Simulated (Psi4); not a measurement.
# CH3Br (bromomethane): TPSS/cc-pVTZ

What is the vertical singlet–triplet gap of CH3Br (bromomethane) at TPSS/cc-pVTZ? 

The calculation is run with Psi4 1.11.

2 further runs of the same task are left out: 2 set aside as unsound or not needed. Runs told in other sessions of the task aren't counted.

**The experiment to reproduce.**

NIST CCCBDB quotes, for the gas: dipole moment 1.81 D.

The results are compared with them further down.

## 1. The molecule

CH3Br: 5 atoms, total charge 0, spin state singlet. SMILES: `CBr`. Geometry: relaxed at PBE0-D4/def2-TZVP.

Bond lengths: C1–Br2 1.933 Å, C1–H3 1.086 Å, C1–H4 1.086 Å, C1–H5 1.086 Å. Angles: Br2–C1–H3 108.0°, Br2–C1–H4 108.0°, Br2–C1–H5 108.0°, H3–C1–H4 110.9°, H3–C1–H5 110.9°, H4–C1–H5 110.9°.

## 2. Energy and forces at TPSS/cc-pVTZ

Contents of ch3br.xyz:

```xyz
5
CH3Br
C     -0.106300     0.123600     0.088400
Br     1.001100    -1.164400    -0.833200
H      0.516500     0.973700     0.351300
H     -0.506300    -0.354100     0.978000
H     -0.905000     0.421200    -0.584500
```

Contents of run.py:

```python
import psi4

psi4.set_memory(1600000000)
psi4.set_num_threads(1)
psi4.set_output_file('output.dat', False)

with open('ch3br.xyz') as f:
    atoms = ''.join(f.readlines()[2:])
geom = psi4.geometry('0 1\n' + atoms + 'symmetry c1')

psi4.set_options({
    'puream': True,
    'e_convergence': 1e-09,
    'd_convergence': 1e-08,
    'scf_type': 'pk',
    'dft_radial_points': 99,
    'dft_spherical_points': 590,
})

result, w = psi4.gradient('tpss/cc-pVTZ', return_wfn=True)
print('gradient / Eh bohr^-1')
print(result.np.round(6))
print(f'energy = {w.energy():.10f} Eh')
for k, v in sorted(psi4.core.scalar_variables().items()):
    print(f'{k:45s} {v:18.10f}')
```

Run with:

```
$ python run.py
```

output.dat:

```text
[...]
  Running in c1 symmetry.
[...]
  Nuclear repulsion =   89.459743213779106
[...]
  Multiplicity = 1
[...]
  Nalpha       = 22
  Nbeta        = 22
[...]
    Number of basis functions: 115
[...]
   @RKS iter   1: -2613.61777087636756   -1.25509e+00   1.13442e-02 DIIS/ADIIS
[...]
   @RKS iter  11: -2614.04594625696973   -1.13687e-11   8.82887e-10 DIIS
[...]
    Orbital Energies [Eh]
    ---------------------
    Doubly Occupied:
       1A   -481.728376     2A    -61.945183     3A    -55.780457
       4A    -55.776266     5A    -55.776266     6A    -10.042748
       7A     -8.472065     8A     -6.317111     9A     -6.304126
      10A     -6.304126    11A     -2.483953    12A     -2.480654
      13A     -2.480654    14A     -2.470971    15A     -2.470971
      16A     -0.752282    17A     -0.623584    18A     -0.408938
      19A     -0.408914    20A     -0.357027    21A     -0.248108
      22A     -0.248105
[...]
  @RKS Final Energy: -2614.04594625696973
   => Energetics <=
    Nuclear Repulsion Energy =             89.4597432137791060
    One-Electron Energy =               -3813.0152268374558844
    Two-Electron Energy =                1207.2614753144939641
    DFT Exchange-Correlation Energy =     -97.7519379477864732
    Empirical Dispersion Energy =           0.0000000000000000
    VV10 Nonlocal Energy =                  0.0000000000000000
    Total Energy =                      -2614.0459462569697280
[...]
 Multipole Moments:
 ------------------------------------------------------------------------------------
     Multipole            Electronic (a.u.)      Nuclear  (a.u.)        Total (a.u.)
 ------------------------------------------------------------------------------------
 L = 1.  Multiply by 2.5417464519 to convert [e a0] to [Debye]
 Dipole X            :          4.2556249           -4.6833051           -0.4276802
 Dipole Y            :         -4.9498346            5.4472597            0.4974250
 Dipole Z            :         -3.5419342            3.8978624            0.3559281
 Magnitude           :                                                    0.7463423
[...]
  -Total Gradient:
     Atom            X                  Y                   Z
    ------   -----------------  -----------------  -----------------
       1        0.004551823948    -0.005382658795    -0.003924478987
       2       -0.005054039939     0.005881505530     0.004211412397
       3       -0.000820752970    -0.000897089211    -0.000234509198
       4        0.000388667249     0.000677354418    -0.000992731374
       5        0.000930477235    -0.000274732716     0.000942897598
[...]
```

Standard output:

```text
gradient / Eh bohr^-1
[[ 0.004552 -0.005383 -0.003924]
 [-0.005054  0.005882  0.004211]
 [-0.000821 -0.000897 -0.000235]
 [ 0.000389  0.000677 -0.000993]
 [ 0.00093  -0.000275  0.000943]]
energy = -2614.0459462570 Eh
CURRENT ENERGY                                  -2614.0459462570
CURRENT REFERENCE ENERGY                        -2614.0459462570
DD SOLVATION ENERGY                                 0.0000000000
DFT FUNCTIONAL TOTAL ENERGY                     -2614.0459462570
DFT TOTAL ENERGY                                -2614.0459462570
DFT VV10 ENERGY                                     0.0000000000
DFT XC ENERGY                                     -97.7519379478
GRID ELECTRONS ALPHA                               21.9999999707
GRID ELECTRONS BETA                                21.9999999707
GRID ELECTRONS TOTAL                               43.9999999414
NUCLEAR REPULSION ENERGY                           89.4597432138
ONE-ELECTRON ENERGY                             -3813.0152268375
PCM POLARIZATION ENERGY                             0.0000000000
PE ENERGY                                           0.0000000000
SCF ITERATION ENERGY                            -2614.0459462570
SCF ITERATIONS                                     11.0000000000
SCF TOTAL ENERGY                                -2614.0459462570
TWO-ELECTRON ENERGY                              1207.2614753145
XC GRID RADIAL POINTS                              99.0000000000
XC GRID SPHERICAL POINTS                          590.0000000000
XC GRID TOTAL POINTS                           276496.0000000000
```

Run time: 83 s. Hardware: 1 thread of AMD EPYC 9R45 (Zen 5), shared host; peak memory 1.5 GiB.

## 3. The triplet at the same level

Contents of calc.inp:

```
memory 1.6 GB

molecule mol {
  0 3
  C     -0.106300     0.123600     0.088400
  Br     1.001100    -1.164400    -0.833200
  H      0.516500     0.973700     0.351300
  H     -0.506300    -0.354100     0.978000
  H     -0.905000     0.421200    -0.584500
  symmetry c1
  no_reorient
  no_com
}

set {
  basis                cc-pVTZ
  reference            uks
  puream               true
  e_convergence        1e-09
  d_convergence        1e-08
  scf_type             pk
  dft_radial_points    99
  dft_spherical_points 590
  maxiter              100
}

energy_value, wavefunction = gradient('tpss', return_wfn=True)
oeprop(wavefunction, 'MULLIKEN_CHARGES', 'DIPOLE', 'MAYER_INDICES')
```

Run with:

```
$ psi4 calc.inp calc.out -n 1
```

calc.out:

```text
[...]
  Running in c1 symmetry.
[...]
  Nuclear repulsion =   89.459743213779106
[...]
  Multiplicity = 3
[...]
  Nalpha       = 23
  Nbeta        = 21
[...]
    Number of basis functions: 115
[...]
   @UKS iter   1: -2613.29911255447678   -9.36434e-01   1.18742e-02 DIIS/ADIIS
[...]
   @UKS iter  45: -2613.83655509274968   -6.63931e-11   9.96221e-09 DIIS
[...]
   @S^2 Observed:                2.004156017E+00
[...]
  @UKS Final Energy: -2613.83655509274968
   => Energetics <=
    Nuclear Repulsion Energy =             89.4597432137791060
    One-Electron Energy =               -3811.2589855269707186
    Two-Electron Energy =                1205.7176564525364029
    DFT Exchange-Correlation Energy =     -97.7549692320938988
    Empirical Dispersion Energy =           0.0000000000000000
    VV10 Nonlocal Energy =                  0.0000000000000000
    Total Energy =                      -2613.8365550927496770
  UHF NO Occupations:
  HONO-2 :   21  A 1.9992777
  HONO-1 :   22  A 1.0000000
[...]
  -Total Gradient:
     Atom            X                  Y                   Z
    ------   -----------------  -----------------  -----------------
       1        0.071882148144    -0.072892001706    -0.036903108727
       2       -0.072027058209     0.082292379807     0.056781551108
       3       -0.005295183513    -0.006897872099    -0.008041231046
       4        0.000826104364     0.001042511121    -0.011801847782
       5        0.004611840974    -0.003542561341    -0.000033967234
[...]
 Multipole Moments:
 ------------------------------------------------------------------------------------
     Multipole            Electronic (a.u.)      Nuclear  (a.u.)        Total (a.u.)
 ------------------------------------------------------------------------------------
 L = 1.  Multiply by 2.5417464519 to convert [e a0] to [Debye]
 Dipole X            :        -63.4168183           63.3169746           -0.0998437
 Dipole Y            :         73.7761703          -73.6456507            0.1305197
 Dipole Z            :         52.8122447          -52.6984145            0.1138302
 Magnitude           :                                                    0.1999037
[...]
  Mulliken Charges: (a.u.)
   Center  Symbol    Alpha    Beta     Spin     Total
       1     C     3.41998  2.87186  0.54813 -0.29184
       2    BR    18.13106 16.79878  1.33227  0.07016
       3     H     0.49163  0.43368  0.05795  0.07469
       4     H     0.49173  0.43357  0.05816  0.07471
       5     H     0.46560  0.46211  0.00349  0.07229
   Total alpha = 23.00000, Total beta = 21.00000, Total charge =  0.00000
  Mayer Bond Indices:
  Total Bond Index:
[...]
```

It took 4.1 min on 1 thread of AMD EPYC 9R45 (Zen 5), shared host; peak memory 1.5 GiB.

## 4. Summary of results

At TPSS/cc-pVTZ:

| quantity | value |
| --- | --- |
| singlet: total energy | -2614.04595 Eh |
| singlet: dipole moment | 1.90 D |
| singlet: HOMO energy | -6.75 eV |
| singlet: LUMO energy | -0.81 eV |
| singlet: HOMO–LUMO gap | 5.94 eV |
| singlet: largest force on an atom | 0.454 eV/Å |
| triplet: total energy | -2613.83656 Eh |
| triplet: dipole moment | 0.51 D |
| triplet: HOMO energy (highest over α and β) | -1.59 eV |
| triplet: ⟨S²⟩ | 2.004 |
| triplet: largest force on an atom | 6.336 eV/Å |
| vertical energy of the triplet above the singlet | 5.698 eV |

In words: At this shape the triplet lies 5.70 eV (131 kcal/mol) above the singlet. The largest force (singlet) is 0.45 eV/Å: the shape isn't a stationary point for this species at this level. At TPSS/cc-pVTZ: Experiment gives 1.81 D for the dipole moment (NIST CCCBDB), so the computed value is 0.09 D (5 %) too high.
